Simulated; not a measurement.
## RuW under changes of volume

One of the cells (14.791 Å³/atom); the others are scaled copies at fixed shape and fractional positions:

```
W Ru
1.0
     2.76681    0.00000    0.00000
    -1.38340    2.39613    0.00000
     0.00000    0.00000    4.46224
W Ru
1 1
Cartesian
  1.3834 0.7987 0.0000
  0.0000 0.0000 2.2311
```

The cell comes from a database or a generator and needn't be the stable form of this composition.

| Item | Value |
| --- | --- |
| Program | unnamed code |
| Functional | r2SCAN |
| Potentials or basis | built-in PAW |
| Cutoff | 500 eV (not typed: the program's choice for these potentials) |
| k mesh | 11 × 11 × 6 |
| Occupations | fermi-dirac, width 0.05 eV |
| Spin | no spin polarisation |

```tsv
volume (Å³/atom)	energy over the lowest point (meV/atom)	pressure (GPa)
13.904	48.80	20.5
14.200	18.61	12.3
14.496	2.85	4.9
14.791	0.00	-1.7
15.087	8.74	-7.6
15.383	?	?
15.679	56.27	-17.7
```

What does the run at 15.383 Å³/atom give?

Energy over the lowest point 27.86 meV/atom; pressure -12.9 GPa.

Worked out: A Birch-Murnaghan fit of order 3 (a polynomial in V^(-2/3)) to the other rows has its minimum at 14.71 Å³/atom with B0 = V·E''(V) = 321 GPa and B' = 4.4 at fixed shape and positions, which overstates the stiffness. It gives 27.84 meV/atom at 15.383 Å³/atom, against the run's 27.86, and -dE/dV = -13.0 GPa, against -12.9.

Energies are extrapolated to zero smearing.

Caveats: the PAW data sets come from PBE, with cores solved anew for the run's functional, which leaves a small shift of forces and pressure.

Cost: 7 timed runs behind this (r2SCAN single point; inputs of 2 atoms) needed 3.7 to 5.8 s of wall time each (median 4.4 s), on 2 threads of Intel Xeon at 2.7 GHz. Launch command: `dft run input.yaml --threads 2 --pin off --max-ram 5632MiB --backend cpu --events-out ev --progress --plain --runs-dir out`. The hosts were shared, so the times are rough. The program was a development build.
